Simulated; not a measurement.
# BaGaSi: single points about a listed cell, part 2 of 2

How do energy, forces, pressure and gap of BaGaSi change under further strains and shifts, swapped elements, distortions that keep the symmetry, other functionals? Each case is one self-consistent run.

DFT PBEsol, scalar-relativistic, plane waves, PAW.

### 6 A distortion of lower symmetry

The change: strain xx, yy, zz, yz, xz, xy = -2.3, -2.1, +0.8, -1.1, -1.9, -0.2 %; atoms moved by 0.06 Å root mean square, at most 0.08 Å.

input.yaml

```yaml
crystal:
  lattice:
    - [4.1413900471, -0.007246638, -0.0814081379]
    - [-2.0769707961, 3.5974389909, 3.2982e-06]
    - [-0.0995489052, -0.0574699302, 5.2248406118]
  atoms:
    - { symbol: Ba, position: [0.0104751299, 0.0052375649, 0.0040940029] }
    - { symbol: Ga, position: [0.3193795858, 0.6596897929, 0.4875064062] }
    - { symbol: Si, position: [0.6701452843, 0.3350726421, 0.5083995909] }
basis:
  ecutwfc: 420
kpoints:
  mp_grid: { grid: [10, 10, 8] }
hamiltonian:
  xc: pbesol
scf:
  occupations: { method: gaussian, width: 0.1 }
output:
  forces: true
  stress: true
  eigenvalues: true
  write_density: true
  write_potential: true
  elf: true
  volumetric_format: npy
```

Launch:

```
$ dft run input.yaml --threads 1 --pin off --max-ram 1331MiB --backend cpu --events-out ev --progress --plain --runs-dir out
```

The log of the run (excerpt; [...] marks lines left out):

```text
Warning: 1 symmetry operations that the atoms keep within the bar at which the run's group was sought (crystal.symmetry.tolerance 1.0e-5, or twice it) were not taken beside the 1 unitary ones that the detection took (of a slab, those that keep its plane). If the more symmetric cell is [...]
Warning: RAYON_NUM_THREADS=1 ignored (pool sized by the plan → 1); use --threads N
[...]
Pseudopotentials: kind: paw
Pseudopotential: Ba, paw, valence charge 10, recommended cutoff 420 eV (normal), Ba.paw
Pseudopotential: Ga, paw, valence charge 13, recommended cutoff 420 eV (normal), Ga.paw
Pseudopotential: Si, paw, valence charge 4, recommended cutoff 420 eV (normal), Si.paw
Functional definition: PBEsol
[...]
Crystal: 3 atoms, lattice volume = 77.724 Å³
Basis set: ecut = 420 eV, 1495 PW (Γ), exchange–correlation on 60×60×72 points (8 copies of the dense FFT grid, shifted against one another)
Bands: 18, of which v1, the nominal top of the filled ones, is band 14 counted from 1 (13 counted from 0)
Symmetry: 1 space group operations
[...]
SCF iter   1: F=—  HF=-10228.755864 eV  |F-HF|=—  |Δ(HF+E_count)|=         —  Δρ=3.60e-3  dr2=2.06e-2  ethr=1.77e-3  ⟨swp⟩=7.6  Hψ=44211  notcnv=0
[...]
SCF iter   8: F=-10228.748499 eV  HF=-10228.748499 eV  |F-HF|=4.29e-10  |Δ(HF+E_count)|=   1.95e-8  Δρ=2.71e-6  dr2=6.88e-9  ethr=3.70e-10  ⟨swp⟩=9.6  Hψ=54303  notcnv=0
[...]
SCF converged after 8 iterations
Free energy (F): -10228.748499 eV
[...]
E sigma→0 (E₀):  -10228.744577 eV
Entropy (-TS):   -0.007844 eV (-2.615 meV/atom)
Fermi energy:    8.884213 eV
[...]
--- Forces (eV/Å), atoms counted from 1 ---
  atom   1  Ba    -0.13203020    -0.07622461    -0.13146516
  atom   2  Ga     0.64330986     0.37144393     0.06042869
  atom   3  Si    -0.51127760    -0.29521810     0.07103957
[...]
--- Stress (GPa, compression-positive) ---
        2.367878       0.829203       1.297665
        0.829203       1.409791       0.749116
        1.297665       0.749116      -1.995297
  P = ⅓ Tr σ = 0.5941 GPa (5.941 kbar)
--- Band table (eV; the first three rows and the last of 404) ---
  k-point 0: bands = ["-18.8638", "-5.9030", "-5.8869", "-5.8648", "-5.8033", "-5.8007", "-4.2440", "-3.7630", "-3.7549", "-1.1784", "7.2131", "7.8832", "8.1485", "8.4518", "9.4821", "11.7911", "12.0841", "12.5605"]
[...]
```

Wall time 38 s (1 thread of an x86-64 CPU, shared host); peak memory 0.83 GiB.

The maps below are laid out on this run's own conventional cell (a, b, c = 7.168, 4.154, 5.226 Å).

Density in a lattice plane of the grid's cell (edges 7.17 and 5.23 Å, at 0.000 of the third edge), which holds Ba and Ga and Si.

Ten even steps from ' ' (0.03 e/Å³) to '@' (47.99 e/Å³):
```
                                                
                                                
                                                
                                                
                                                
                                ..              
                              ++@@--            
                              ::--..            
                                                
                                                
                                                
                                                
                                                
                                                
```
Columns run along the first of these edges and rows up along the second, over one cell in 24 and 14 even steps from the bottom left corner. Atoms in the plane (fractional): Ba at (0.01, 0.00), Ga at (0.66, 0.49), Si at (0.34, 0.51).

ELF in the same plane.

Ten even steps from '0' (0.03) to '9' (0.86):
```
259961012110000121016995
999720145532112333102799
875202578876444554310257
110025899998765444431001
000257877799853222333100
001357533479842001233210
001366436369731020123210
001367643489731000233200
000247887898743222333100
210025788887654434431001
886311467765455665420257
999831134321123454202699
138972011100001222015995
007982000000000111017981
```
Columns run along the first of these edges and rows up along the second, over one cell in 24 and 14 even steps from the bottom left corner. Atoms in the plane (fractional): Ba at (0.01, 0.00), Ga at (0.66, 0.49), Si at (0.34, 0.51).

Both are smooth fields of the valence electrons: close to the nuclei they are not physical.

The highest ELF values outside the cores: 0.85 on the Si–Ga line, 1.0 Å from Si; 0.82 beside Si, off the lines to its neighbours, 1.2 Å from Si; 0.57 beside Ga, off the lines to its neighbours, 1.5 Å from Ga.

### 7 A further run, with the input changed

input.yaml: that of step 6 with these lines changed.

```diff
@@ -10,3 +10,3 @@
 basis:
-  ecutwfc: 420
+  ecutwfc: "20 eV"
 kpoints:
@@ -17,9 +17,6 @@
   occupations: { method: gaussian, width: 0.1 }
+  max_iter: 100
 output:
   forces: true
+  eigenvalues: true
   stress: true
-  eigenvalues: true
-  write_density: true
-  write_potential: true
-  elf: true
-  volumetric_format: npy
```

Launch:

```
$ dft run input.yaml --threads 1 --pin off --max-ram 1331MiB --backend cpu --events-out ev --progress --plain --runs-dir out
```

The log of the run:

```text
Error: inconsistent input (basis.ecutwfc, kpoints): the smallest per-k basis holds n_pw = 12 plane waves (k-point 37, counted from 0 among those solved) but the deck needs at least 15 band(s) per channel, and no run solves more bands than the smallest per-k basis has plane waves; raise basis.ecutwfc until the smallest per-k basis, which caps the automatic band count, holds at least 15 plane waves
```

Wall time 0.15 s (1 thread, shared host); peak memory 0.1 GiB.

### 8 What went wrong

The run ended at the input check. It says: «inconsistent input (basis.ecutwfc, kpoints): the smallest per-k basis holds n_pw = 12 plane waves (k-point 37, counted from 0 among those solved) but the deck needs at least 15 band(s) per channel ...»

The suspect setting: basis.ecutwfc is 20 eV. The basis cutoff is far too low: the plane waves can't represent the orbitals near the cores. At this value the smallest basis holds 12 plane waves, fewer than the 15 bands to be solved.

Fix: set basis.ecutwfc to 420.

### 9 Forces of step 6

Sizes of the forces (eV/Å): Ba1 0.20, Ga2 0.75, Si3 0.59.

### 10 Substitution of an element, cell strained: Ga → Sc, first probe

Against the listed cell: Sc takes all sites of Ga, and lengths are scaled by 1.064 as a first guess of the size; strain xx, yy, zz, yz, xz, xy = -6.0, -6.0, +3.0, +0.0, +0.0, +0.0 %.

input.yaml

```yaml
crystal:
  lattice:
    - [4.2405633454, 0.0, 0.0]
    - [-2.1202816727, 3.6724355835, 0.0]
    - [0.0, 0.0, 5.6818938656]
  atoms:
    - { symbol: Ba, position: [0.0, 0.0, 0.0] }
    - { symbol: Sc, position: [0.3333333333, 0.6666666667, 0.5] }
    - { symbol: Si, position: [0.6666666667, 0.3333333333, 0.5] }
basis:
  ecutwfc: 420
kpoints:
  mp_grid: { grid: [6, 6, 4] }
hamiltonian:
  xc: pbesol
scf:
  occupations: { method: gaussian, width: 0.1 }
output:
  forces: true
  stress: true
  eigenvalues: true
```

Launch:

```
$ dft run input.yaml --threads 1 --pin off --max-ram 1331MiB --backend cpu --events-out ev --progress --plain --runs-dir out
```

The log of the run (excerpt; [...] marks lines left out):

```text
Warning: RAYON_NUM_THREADS=1 ignored (pool sized by the plan → 1); use --threads N
[...]
[... 2 set-up lines as earlier in the session ...]
Pseudopotential: Sc, paw, valence charge 11, recommended cutoff 420 eV (normal), Sc.paw
[... 2 set-up lines as earlier in the session ...]
[...]
Crystal: 3 atoms, lattice volume = 88.485 Å³
Basis set: ecut = 420 eV, 1705 PW (Γ), exchange–correlation on 60×60×80 points (8 copies of the dense FFT grid, shifted against one another)
Bands: 17, of which v1, the nominal top of the filled ones, is band 13 counted from 1 (12 counted from 0)
[... 2 set-up lines as earlier in the session ...]
k-points: 21 of 144 (time reversal used)
[...]
SCF iter   7: F=-8595.526871 eV  HF=-8595.526871 eV  |F-HF|=6.13e-9  |Δ(HF+E_count)|=   2.31e-9  Δρ=3.13e-6  dr2=2.09e-8  ethr=4.00e-10  ⟨swp⟩=6.7  Hψ=1819  notcnv=0
[...]
SCF converged after 7 iterations
Free energy (F): -8595.526871 eV
[...]
E sigma→0 (E₀):  -8595.521855 eV
Entropy (-TS):   -0.010032 eV (-3.344 meV/atom)
Fermi energy:    8.188532 eV
[...]
--- Forces (eV/Å), atoms counted from 1 ---
  atom   1  Ba     0.00000000     0.00000000     0.00000000
  atom   2  Sc     0.00000000     0.00000000     0.00000000
  atom   3  Si     0.00000000     0.00000000     0.00000000
[...]
--- Stress (GPa, compression-positive) ---
       11.992449       0.000000       0.000000
        0.000000      11.992449       0.000000
        0.000000       0.000000      -4.811556
  P = ⅓ Tr σ = 6.3911 GPa (63.911 kbar)
--- Band table (eV; the first three rows and the last of 21) ---
  k-point 0: bands = ["-40.8203", "-19.8827", "-19.7641", "-19.5415", "-19.5415", "-5.1017", "-4.8426", "-4.8426", "0.4862", "6.7340", "6.9401", "6.9401", "7.4040", "9.7372", "9.7372", "10.2585", "10.5562"]
[...]
```

Wall time 2 s (1 thread of an x86-64 CPU, shared host); peak memory 0.36 GiB.

### 11 One element swapped, cell strained: Ga → Sc

input.yaml: that of step 10 with these lines changed.

```diff
@@ -12,3 +12,3 @@
 kpoints:
-  mp_grid: { grid: [6, 6, 4] }
+  mp_grid: { grid: [12, 12, 8] }
 hamiltonian:
@@ -21 +21,2 @@
   eigenvalues: true
+  populations: true
```

Launch:

```
$ dft run input.yaml --threads 1 --pin off --max-ram 1331MiB --backend cpu --events-out ev --progress --plain --runs-dir out
```

The log of the run (excerpt; [...] marks lines left out):

```text
Warning: RAYON_NUM_THREADS=1 ignored (pool sized by the plan → 1); use --threads N
[...]
[... 5 set-up lines as earlier in the session ...]
[...]
Crystal: 3 atoms, lattice volume = 88.485 Å³
Basis set: ecut = 420 eV, 1705 PW (Γ), exchange–correlation on 60×60×80 points (8 copies of the dense FFT grid, shifted against one another)
Bands: 17, of which v1, the nominal top of the filled ones, is band 13 counted from 1 (12 counted from 0)
[... 2 set-up lines as earlier in the session ...]
k-points: 95 of 1152 (time reversal used)
[...]
SCF converged after 7 iterations
Free energy (F): -8595.528196 eV
[...]
E sigma→0 (E₀):  -8595.522434 eV
Entropy (-TS):   -0.011524 eV (-3.841 meV/atom)
Fermi energy:    8.215934 eV
[...]
--- Forces (eV/Å), atoms counted from 1 ---
  atom   1  Ba     0.00000000     0.00000000     0.00000000
  atom   2  Sc     0.00000000     0.00000000     0.00000000
  atom   3  Si    -0.00000000     0.00000000     0.00000000
[...]
--- Stress (GPa, compression-positive) ---
       12.100171      -0.000000       0.000000
        0.000000      12.100171       0.000000
        0.000000       0.000000      -4.889421
  P = ⅓ Tr σ = 6.4370 GPa (64.370 kbar)
--- Band table (eV; the first three rows and the last of 95) ---
  k-point 0: bands = ["-40.8175", "-19.8868", "-19.7681", "-19.5350", "-19.5350", "-5.1061", "-4.8466", "-4.8466", "0.4957", "6.7294", "6.9504", "6.9504", "7.4064", "9.7376", "9.7376", "10.2576", "10.5525"]
[...]
--- Löwdin populations: 3 sites ---
  site symbol       q [e]
     0     Ba      8.5871
     1     Sc     10.6464
     2     Si      5.2401
  spilling = 0.021056 (of n_electrons = 25.000000)
```

It took 8.5 s on 1 thread of an x86-64 CPU, shared host; peak memory 0.44 GiB.

By site:

```
atom  Löwdin electrons
 Ba1              8.59
 Sc2             10.65
 Si3              5.24
```

The Löwdin counts miss 0.53 of the 25 electrons, which the atomic orbitals do not span, so they are no charges.

### 12 Variant: accuracy high, ecutwfc left out

input.yaml: that of step 11 with these lines changed.

```diff
@@ -9,4 +9,2 @@
     - { symbol: Si, position: [0.6666666667, 0.3333333333, 0.5] }
-basis:
-  ecutwfc: 420
 kpoints:
@@ -19,4 +17,4 @@
   forces: true
+  eigenvalues: true
   stress: true
-  eigenvalues: true
-  populations: true
+accuracy: high
```

Launch:

```
$ dft run input.yaml --threads 1 --pin off --max-ram 1331MiB --backend cpu --events-out ev --progress --plain --runs-dir out
```

The log of the run (excerpt; [...] marks lines left out):

```text
Warning: RAYON_NUM_THREADS=1 ignored (pool sized by the plan → 1); use --threads N
[...]
[... 5 set-up lines as earlier in the session ...]
[...]
Crystal: 3 atoms, lattice volume = 88.485 Å³
Basis set: ecut = 420 eV, 1705 PW (Γ), exchange–correlation on 72×72×90 points (8 copies of the dense FFT grid, shifted against one another)
Bands: 17, of which v1, the nominal top of the filled ones, is band 13 counted from 1 (12 counted from 0)
[... 2 set-up lines as earlier in the session ...]
k-points: 95 of 1152 (time reversal used)
[...]
SCF iter   9: F=-8595.528196 eV  HF=-8595.528196 eV  |F-HF|=1.09e-11  |Δ(HF+E_count)|=  5.46e-12  Δρ=1.20e-7  dr2=2.33e-11  ethr=1.00e-12  ⟨swp⟩=5.1  Hψ=8213  notcnv=0
[...]
SCF converged after 9 iterations
Free energy (F): -8595.528196 eV
[...]
E sigma→0 (E₀):  -8595.522434 eV
Entropy (-TS):   -0.011524 eV (-3.841 meV/atom)
Fermi energy:    8.215925 eV
[...]
--- Forces (eV/Å), atoms counted from 1 ---
  atom   1  Ba     0.00000000     0.00000000     0.00000000
  atom   2  Sc     0.00000000     0.00000000     0.00000000
  atom   3  Si    -0.00000000     0.00000000     0.00000000
[...]
--- Stress (GPa, compression-positive) ---
       12.100116       0.000000       0.000000
       -0.000000      12.100116       0.000000
        0.000000       0.000000      -4.889531
  P = ⅓ Tr σ = 6.4369 GPa (64.369 kbar)
--- Band table (eV; the first three rows and the last of 95) ---
  k-point 0: bands = ["-40.8176", "-19.8868", "-19.7682", "-19.5351", "-19.5351", "-5.1061", "-4.8466", "-4.8466", "0.4957", "6.7294", "6.9503", "6.9503", "7.4064", "9.7375", "9.7375", "10.2575", "10.5525"]
[...]
```

Run time: 9 s. Hardware: 1 thread of an x86-64 CPU, shared host; peak memory 0.47 GiB.

```
    run     ending  energy change  pressure (GPa)  gap (eV)  force (eV/Å)  cycles   time
step 11  converged              0             6.4      0.00          0.00       7  8.5 s
variant  converged   0.0 meV/atom             6.4      0.00          0.00       9    9 s
```

The changed input (accuracy level) leaves the energy the same to the digits printed.

### 13 Results

The summary covers parts 1 to 2.

| step | case | energy (meV/atom) | pressure (GPa) | largest force (eV/Å) | gap on the mesh (eV) |
| --- | --- | --- | --- | --- | --- |
|  | listed cell, run earlier | 0 | -1.8 | 0.00 | 0.00 |
| 2 | functional and cell changed: PBE | n/a | -3.7 | 0.00 | 0.00 |
| 5 | a change within the space group | +105.0 | -5.1 | 0.00 | 0.00 |
| 6 | a distortion of lower symmetry | +19.3* | 0.6 | 0.75 | 0.00 |
| 11 | one element swapped, cell strained: Ga → Sc | n/a | 6.4 | 0.00 | 0.00 |

Energies are counted from the listed cell, with the smearing taken to zero; a star marks another k mesh, which can shift energies by itself, so starred rows don't rank against the others. Other atoms or functionals have another zero of energy (n/a). A gap of 0.00 means none on the mesh at this level.

The listed cell carries -1.8 GPa and forces up to 0.00 eV/Å at this level, so it is not this functional's equilibrium. The comparable points lie above the listed cell. The costliest is step 5, at 105 meV/atom. Among the distorted cells of the listed formula and level the largest force, 0.75 eV/Å, acts on Ga2 in step 6. The distorted cells of the listed formula and level show no gap on the mesh.
